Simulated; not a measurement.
# C₂H₂BrClSe: a spread of methods and bases, part 2 of 2

Gaussian basis; the settings change from run to run. Earlier steps stand in the parts before.

**9. wPBEh/aug-cc-pVTZ**

Options: multiplicity 3, atoms shaken by 0.03 Å, high accuracy.

in.yaml reads:

```yaml
crystal:
  periodic: [false, false, false]
  atoms:
    - {symbol: Cl, position_ang: [-1.374880, -1.576120, 0.365962]}
    - {symbol: C, position_ang: [0.119899, -0.829169, 0.020360]}
    - {symbol: Se, position_ang: [1.630913, -1.714290, -0.331688]}
    - {symbol: C, position_ang: [0.084213, 0.701563, 0.196139]}
    - {symbol: Br, position_ang: [-0.953520, 1.390638, -1.314900]}
    - {symbol: H, position_ang: [1.053062, 1.056406, 0.082903]}
    - {symbol: H, position_ang: [-0.460752, 0.974743, 1.043917]}
basis:
  gaussian: {orbitals: aug-cc-pVTZ}
magnetization: {spin_polarized: true, initial_magnetization: 2}
hamiltonian: {xc: {name: wPBEh}}
accuracy: high
output: {forces: true}
```

Started as:

```sh
> dft run in.yaml --threads 2 --pin off --events-out ev --progress --plain --max-ram 22528MiB --backend cuda --devices 0, --max-vram 18GiB
```

The program printed:

```text
Functional definition: wPBEh
  name "wPBEh"
  cite "Heyd, Scuseria & Ernzerhof, J. Chem. Phys. 118, 8207 (2003) doi:10.1063/1.1564060"
  cite "Krukau, Vydrov, Izmaylov & Scuseria, J. Chem. Phys. 125, 224106 (2006) doi:10.1063/1.2404663"
  cite "Heyd & Scuseria, J. Chem. Phys. 120, 7274 (2004) doi:10.1063/1.1668634"
  cite "Ernzerhof & Perdew, J. Chem. Phys. 109, 3313 (1998) doi:10.1063/1.476928"
  cite "Perdew, Burke & Ernzerhof, Phys. Rev. Lett. 77, 3865 (1996) doi:10.1103/PhysRevLett.77.3865"
  parent pbe
  parameter a = 0.25
  parameter omega = 0.11/bohr
  exchange = wpbe_x - a*pbe_x_sr(omega) + a*exact_x_sr(omega)
  correlation = pbe_c
4463 factors; integrals over basis functions are off by at most 4.0e-9 eV
172 factors; integrals over basis functions are off by at most 1.5e-9 eV
mean field evaluation 1: about -149993.7909 eV, gradient 4.6e1 eV
mean field evaluation 2: about -149932.3421 eV, gradient 1.0e2 eV
mean field evaluation 4: about -150003.1119 eV, gradient 1.1e1 eV
mean field evaluation 8: about -150003.8365 eV, gradient 8.1e-1 eV
mean field evaluation 16: about -150003.8424 eV, gradient 2.0e-3 eV
mean field evaluation 32: about -150003.8424 eV, gradient 8.9e-7 eV
mean field -150003.84236012 eV, -5512.5395304781 hartree, gradient 9.1e-8 eV, S^2 2.009154; 2 other end points of the search recorded, 0 dependent functions left out
the calculation of the forces begins
reference -150003.84236641 eV, -5512.5395307092 hartree; 51, 49 occupied and 255, 257 virtual orbitals, 4463 factors
Total energy: -150003.84236641 eV, -5512.5395307092 hartree
Atom 0 at    -1.374880    -1.576120     0.365962 Å, force     0.013814    -0.587808    -0.025335 eV/Å
Atom 1 at     0.119899    -0.829169     0.020360 Å, force    -1.511456     2.835789     1.079892 eV/Å
Atom 2 at     1.630913    -1.714290    -0.331688 Å, force     1.183060    -0.921176    -0.323733 eV/Å
Atom 3 at     0.084213     0.701563     0.196139 Å, force    -0.619560    -3.548162    -1.953362 eV/Å
Atom 4 at    -0.953520     1.390638    -1.314900 Å, force    -0.172241     0.553901    -0.336523 eV/Å
Atom 5 at     1.053062     1.056406     0.082903 Å, force     1.591698     1.114424     0.157080 eV/Å
Atom 6 at    -0.460752     0.974743     1.043917 Å, force    -0.485316     0.553032     1.401982 eV/Å
Dipole moment:     0.349820    -0.048813     0.249737 e Å
```

Run time: 22 s. Hardware: 1 × H100 (card shared with other runs) with 2 threads of AMD EPYC 7R13, shared host; peak host memory 1.4 GiB.

Largest force 4.097 eV/Å, dipole 2.08 D, ⟨S²⟩ 2.009.

**10. HSE06/def2-mTZVPP**

Set apart from the defaults: multiplicity 3, atoms shaken by 0.03 Å.

in.yaml reads:

```yaml
crystal:
  periodic: [false, false, false]
  atoms:
    - {symbol: Cl, position_ang: [-1.372782, -1.543949, 0.299851]}
    - {symbol: C, position_ang: [0.128586, -0.803684, 0.103950]}
    - {symbol: Se, position_ang: [1.609198, -1.742631, -0.230448]}
    - {symbol: C, position_ang: [0.119479, 0.697146, 0.105231]}
    - {symbol: Br, position_ang: [-0.913713, 1.375130, -1.370432]}
    - {symbol: H, position_ang: [1.055315, 1.054478, 0.065266]}
    - {symbol: H, position_ang: [-0.507159, 1.022371, 1.048115]}
basis:
  gaussian: {orbitals: def2-mTZVPP}
magnetization: {spin_polarized: true, initial_magnetization: 2}
hamiltonian: {xc: {name: HSE06}}
```

Started as:

```sh
> dft run in.yaml --threads 2 --pin off --events-out ev --progress --plain --max-ram 22528MiB --backend cpu
```

The program printed:

```text
Functional definition: HSE06
  name "HSE06"
  cite "Heyd, Scuseria & Ernzerhof, J. Chem. Phys. 118, 8207 (2003) doi:10.1063/1.1564060"
  cite "Krukau, Vydrov, Izmaylov & Scuseria, J. Chem. Phys. 125, 224106 (2006) doi:10.1063/1.2404663"
  cite "Heyd & Scuseria, J. Chem. Phys. 120, 7274 (2004) doi:10.1063/1.1668634"
  cite "Ernzerhof & Perdew, J. Chem. Phys. 109, 3313 (1998) doi:10.1063/1.476928"
  cite "Perdew, Burke & Ernzerhof, Phys. Rev. Lett. 77, 3865 (1996) doi:10.1103/PhysRevLett.77.3865"
  parent pbe
  parameter a = 0.25
  parameter omega = 0.11/bohr
  # The whole range is PBE's own exchange, as in plane waves. The composition of these papers is wPBEh.
  exchange = pbe_x - a*pbe_x_sr(omega) + a*exact_x_sr(omega)
  correlation = pbe_c
1331 factors; integrals over basis functions are off by at most 1.4e-3 eV
78 factors; integrals over basis functions are off by at most 3.2e-7 eV
mean field evaluation 1: about -149994.3445 eV, gradient 3.7e1 eV
mean field evaluation 2: about -149967.7908 eV, gradient 7.5e1 eV
mean field evaluation 4: about -150000.5360 eV, gradient 5.6e0 eV
mean field evaluation 8: about -150000.7029 eV, gradient 1.8e-1 eV
mean field evaluation 16: about -150000.7032 eV, gradient 9.3e-4 eV
mean field evaluation 32: about -150000.6990 eV, gradient 6.9e-1 eV
mean field -150000.70321935 eV, -5512.4241691827 hartree, gradient 1.4e-5 eV, S^2 2.007587; 2 other end points of the search recorded, 0 dependent functions left out
reference -150000.70325552 eV, -5512.4241705121 hartree; 51, 49 occupied and 96, 98 virtual orbitals, 1331 factors
Total energy: -150000.70325552 eV, -5512.4241705121 hartree
```

It took 11 s on 2 threads of AMD EPYC 7R13, shared host; peak memory 0.7 GiB.

⟨S²⟩ 2.008.

**11. All runs side by side**

| level | charge | multiplicity | geometry | functions | energy (eV) | time |
| --- | --- | --- | --- | --- | --- | --- |
| wB97M-V/6-31G* | 0 | 1 | relaxed | 123 | -149998.737 | 7.5 s |
| LC-wPBE/aug-cc-pVDZ | 1 | 2 | relaxed | 163 | -149990.522 | 19 s |
| PBEsol/ANO-RCC-VTZP | 1 | 2 | relaxed, point charge | 208 | -151553.514 | 4.9 min |
| RPA/aug-cc-pVTZ | 0 | 1 | scaled | 306 | -149929.818 | 10 s |
| BLYP/def2-TZVP | 0 | 1 | relaxed, point charge | 207 | -150027.837 | 2.9 s |
| BHLYP/aug-pcseg-2 | 0 | 3 | shaken | 306 | -150023.450 | 6.5 s |
| r2SCANh/aug-cc-pVDZ | -1 | 2 | relaxed | 163 | -150022.116 | 20 s |
| wPBEh/aug-cc-pVTZ | 0 | 3 | shaken | 306 | -150003.842 | 22 s |
| HSE06/def2-mTZVPP | 0 | 3 | shaken | 147 | -150000.703 | 11 s |

**12. Summary of results**

What follows sums up all 2 parts.

| quantity | value |
| --- | --- |
| runs | 9 |
| quickest | BLYP/def2-TZVP, 2.9 s |
| slowest | PBEsol/ANO-RCC-VTZP, 4.9 min |

In words: The runs differ in state or geometry as well as level, so their energies can't be set against each other. Run time spans a factor of 100, from BLYP/def2-TZVP to PBEsol/ANO-RCC-VTZP. The jobs differ in tasks and options as well as level.
